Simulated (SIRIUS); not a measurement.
Runs of SIRIUS 7.12.0 on HfB. Symmetry: Fm-3m, No. 225, cubic system. Conventional cell: a = 4.620 Å, b = 4.620 Å, c = 4.620 Å, α = 90.00°, β = 90.00°, γ = 90.00°. Hf (site symmetry m-3m) is surrounded by 6 B at 2.31 Å. B (site symmetry m-3m) is surrounded by 6 Hf at 2.31 Å. 

```csv
task,level,potentials or basis,cell,k mesh,energy tol,density tol,mixer,mixing beta,max scf,gap on the mesh (eV),pressure (GPa),relaxed volume (Å³/atom)
relaxation of cell and atoms,revPBE+D3(BJ),PseudoDojo 0.4.1 PBE standard (scalar relativistic),relaxed,7 × 7 × 7,1e-08 Ha,1e-06,anderson,0.7,100,none,0.1,13.69
relaxation of cell and atoms,revPBE,PseudoDojo 0.4.1 PBE standard (scalar relativistic),relaxed,7 × 7 × 7,1e-08 Ha,1e-06,anderson,0.7,100,none,0.2,14.32
single point,PBEsol,PseudoDojo 0.4.1 PBEsol standard (scalar relativistic),"atoms moved at random, drawn with an rms of 0.05 Å",10 × 10 × 10,1e-08 Ha,1e-06,anderson,0.7,100,none,25.4,-
relaxation of cell and atoms,revPBE+D3,PseudoDojo 0.4.1 PBE standard (scalar relativistic),relaxed,7 × 7 × 7,1e-08 Ha,1e-06,anderson,0.7,100,none,0.1,(b)
relaxation of cell and atoms,revPBE+D4,PseudoDojo 0.4.1 PBE standard (scalar relativistic),relaxed,7 × 7 × 7,1e-08 Ha,1e-06,anderson,0.7,100,none,0.1,13.78
single point,PBEsol,PseudoDojo 0.4.1 PBEsol standard (scalar relativistic),as given,10 × 10 × 10,1e-08 Ha,1e-06,anderson,0.7,100,none,(a),-
```

Alike in all rows: no spin polarisation; cutoff (eV) 1054; smearing fermi-dirac 0.05 eV.

Question: Estimate the missing entries.

Answer: (a) 24.6; (b) 13.81.

Caveats: the potentials were made for another functional, which shifts forces and pressure (some runs); pairwise dispersion overbinds metals, which lowers pressure and volume (some runs); the volume moved by over 15 % (some runs); so large a pressure means that the cell lies far from this level's equilibrium, or that cutoff or potentials fall short (some runs).

A k mesh can miss the band edges, and the runs leave out spin-orbit coupling on Hf.

A gap of «none» marks a metal or a gap under the smearing width.

Runs at the PBE level aren't shown here.

Wall-clock times with 2 atoms in the input: revPBE+D3(BJ) cell relaxation, 48 s; revPBE+D3 cell relaxation, 48 s; revPBE cell relaxation, 49 s; revPBE+D4 cell relaxation, 81 s; PBEsol single point (2 runs), 25 s to 3.3 min each. They ran on one thread of Intel Xeon 6975P-C (Granite Rapids). Each time covers all that its run computed. The hosts were shared, so the times are rough.
